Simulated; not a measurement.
# Te2Mo: a Mo vacancy, part 3 of 4

What does a Mo vacancy do to the electrons of Te2Mo? The defect is relaxed in a supercell and its densities are compared with the perfect crystal's.

DFT PBE, scalar-relativistic, plane waves, PAW. The steps go on from the part before.

**5. Energy-resolved densities of the defect cell**

input.yaml

```yaml
crystal:
  lattice:
    - [7.120464, 12.333008, 0.0]
    - [14.24093, 0.0, 0.0]
    - [1.780116, 3.083252, -17.524058]
  atoms:
    - { symbol: Te, position: [0.8919385068, 0.4153905777, 0.1053621269] }
    - { symbol: Te, position: [0.1395973571, 0.4148244754, 0.1067241083] }
    - { symbol: Te, position: [0.1416679376, 0.1671810034, 0.1004137358] }
    - { symbol: Te, position: [0.3889306412, 0.918809563, 0.1052831988] }
    - { symbol: Te, position: [0.6398790235, 0.916825497, 0.1021049251] }
    - { symbol: Te, position: [0.8917023401, 0.9170512753, 0.1021674083], spin: 0.01 }
    - { symbol: Te, position: [0.139179822, 0.9195667911, 0.1059213115] }
    - { symbol: Te, position: [0.6398740017, 0.6655499832, 0.1034911078], spin: -0.01 }
    - { symbol: Te, position: [0.8913997601, 0.6654718636, 0.1020738525] }
    - { symbol: Te, position: [0.1406102801, 0.6667607572, 0.103765873], spin: -0.01 }
    - { symbol: Te, position: [0.4015429549, 0.4216682316, 0.08698225], spin: -0.01 }
    - { symbol: Te, position: [0.6405911418, 0.4152606473, 0.0948978298], spin: 0.13 }
    - { symbol: Te, position: [0.3878503896, 0.1662791344, 0.1069906627] }
    - { symbol: Te, position: [0.6412194277, 0.1660496431, 0.1036624379], spin: -0.01 }
    - { symbol: Te, position: [0.8927307264, 0.1660718805, 0.1063276696] }
    - { symbol: Te, position: [0.3896696005, 0.668314168, 0.0971807076], spin: 0.16 }
    - { symbol: Te, position: [0.6895613229, 0.4147323909, 0.9043496137], spin: 0.13 }
    - { symbol: Te, position: [0.9447253465, 0.4153986677, 0.8947807211] }
    - { symbol: Te, position: [0.9459731574, 0.1660145705, 0.8937722345] }
    - { symbol: Te, position: [0.192183293, 0.9195092954, 0.8942629266] }
    - { symbol: Te, position: [0.4414849847, 0.9187961376, 0.8949388884] }
    - { symbol: Te, position: [0.6908433414, 0.9168444772, 0.8980799338] }
    - { symbol: Te, position: [0.9426880373, 0.9171233477, 0.8979586946], spin: 0.01 }
    - { symbol: Te, position: [0.438579971, 0.6673713484, 0.9036073305], spin: 0.15 }
    - { symbol: Te, position: [0.6913678886, 0.6658159528, 0.8967130728], spin: -0.01 }
    - { symbol: Te, position: [0.9423203577, 0.6654789374, 0.8981018412] }
    - { symbol: Te, position: [0.1928111345, 0.4148955917, 0.8934475088] }
    - { symbol: Te, position: [0.4446794172, 0.4218975535, 0.913134904], spin: -0.01 }
    - { symbol: Te, position: [0.1918313145, 0.16717352, 0.8997566507] }
    - { symbol: Te, position: [0.4412339997, 0.1663387242, 0.8931824401] }
    - { symbol: Te, position: [0.6929382481, 0.166103248, 0.896463541], spin: -0.01 }
    - { symbol: Te, position: [0.1924330734, 0.6669325208, 0.8963536207], spin: -0.01 }
    - { symbol: Mo, position: [0.7567208175, 0.4992846111, 4.78839e-05], spin: 0.31 }
    - { symbol: Mo, position: [0.7603768827, 0.2392568506, -5.5535e-06], spin: 0.29 }
    - { symbol: Mo, position: [0.0018398351, 0.0027318949, 7.14052e-05], spin: 0.1 }
    - { symbol: Mo, position: [0.2516782423, -0.0037747197, 0.0001154127] }
    - { symbol: Mo, position: [0.495171164, 0.0038143751, 9.61724e-05], spin: 0.02 }
    - { symbol: Mo, position: [0.749596777, 0.0006662268, 6.69805e-05], spin: 0.06 }
    - { symbol: Mo, position: [0.240284605, 0.7594744847, 0.0001254362], spin: 0.27 }
    - { symbol: Mo, position: [0.4990109349, 0.7570340197, 0.0001458617], spin: 0.29 }
    - { symbol: Mo, position: [0.7488068234, 0.7489528608, 0.0001099003], spin: 0.04 }
    - { symbol: Mo, position: [0.0032833139, 0.4953782122, 0.0001223967], spin: 0.01 }
    - { symbol: Mo, position: [0.2384265107, 0.5012187088, 5.35213e-05], spin: 0.39 }
    - { symbol: Mo, position: [-0.0044115993, 0.2519718031, 6.54515e-05], spin: -0.01 }
    - { symbol: Mo, position: [0.2529028253, 0.2528863037, 7.52075e-05], spin: -0.03 }
    - { symbol: Mo, position: [0.501158702, 0.2374708324, 6.2454e-05], spin: 0.39 }
    - { symbol: Mo, position: [0.0009448564, 0.7495508465, 6.79269e-05], spin: 0.06 }
magnetization:
  spin_polarized: true
basis:
  ecutwfc: 420
  fft_grid_basis: typed
kpoints:
  mp_grid: { grid: [1, 1, 1] }
hamiltonian:
  xc: pbe
  pseudopotentials: { kind: paw }
scf:
  occupations: { method: gaussian, width: 0.05 }
  n_extra_bands: 18
output:
  forces: true
  stress: false
  eigenvalues: true
  bader: false
  write_density: false
  volumetric_format: npy
  populations: true
  band_densities:
    - { e_range: [-0.68, -0.07] }
    - { e_range: [0.07, 0.68] }
    - { e_range: [-0.28, 0.43] }
    - { e_range: [0.63, 0.69] }
    - { e_range: [2.31, 2.48] }
    - { e_range: [4.2, 4.27] }
  dos:
    e_range: [-30, 8]
    de: 0.02
    method: { smearing: { sigma: 0.03, scheme: gaussian } }
    projected: { site_lists: { Mo: [Mo], Te: [Te] } }
checkpoint:
  read: start.run
  write: ck
  compress: false
  write_wavefunctions: false
  write_every: 100000
```

Started as:

```sh
$ dft run input.yaml --threads 8 --pin off --max-ram 16384MiB --backend cpu --events-out ev --progress --plain --runs-dir out
```

What it wrote, shortened:

```text
Warning: the band count 379 (scf.n_extra_bands) hosts the net moment |M| = 2.7000 μB (N_el = 722) but caps the reachable moment at 2·n_bands − N_el = 36.0000 μB, below the 435 bands that the automatic rule leaves for it — a moment growing past the seed, or the majority channel's smearing [...]
Warning: checkpoint.read: spin seed differs: saved e5b2b8f43bf5…, current 31946174a3c2…; the loaded state replaces the seed-built initial guess (but the starting_ns of a DFT+U solve that opens without the state's occupation matrices), so the run may converge into the producing seed's [...]
Warning: RAYON_NUM_THREADS=8 ignored (pool sized by the plan → 8); use --threads N
[...]
    42     Mo     14.0143     0.5148
    43     Mo     14.0274    -0.0137
    44     Mo     14.0284    -0.0430
    45     Mo     14.0152     0.5170
    46     Mo     14.0295     0.0711
  spilling = 0.004169 (of n_electrons = 722.000000)
--- Band densities, each state counted as filled ---
  window                                       electrons  max residual (eV)  cut levels
  e_range: [-0.68, -0.07]            7.000000 + 3.000000             5.0e-6           0
  e_range: [0.07, 0.68]              2.000000 + 5.000000             3.2e-6           0
  e_range: [-0.28, 0.43]             5.000000 + 5.000000             3.4e-6           0
  e_range: [0.63, 0.69]              1.000000 + 0.000000             3.0e-6           0
  e_range: [2.31, 2.48]              2.000000 + 2.000000             3.6e-6           0
  e_range: [4.2, 4.27]               1.000000 + 1.000000             3.4e-6           0
```

Wall time 3.4 min (8 threads of Arm Neoverse N1, shared host); peak memory 11 GiB.

A state near the Fermi level.

- Its character is Mo 4d (75 %) and Te 5p (25 %).
- The window holds 1 spin-orbital, empty, all of one spin.
- The perfect supercell's gap is 1.7 eV at this level.

(Continued in part 4 of 4.)
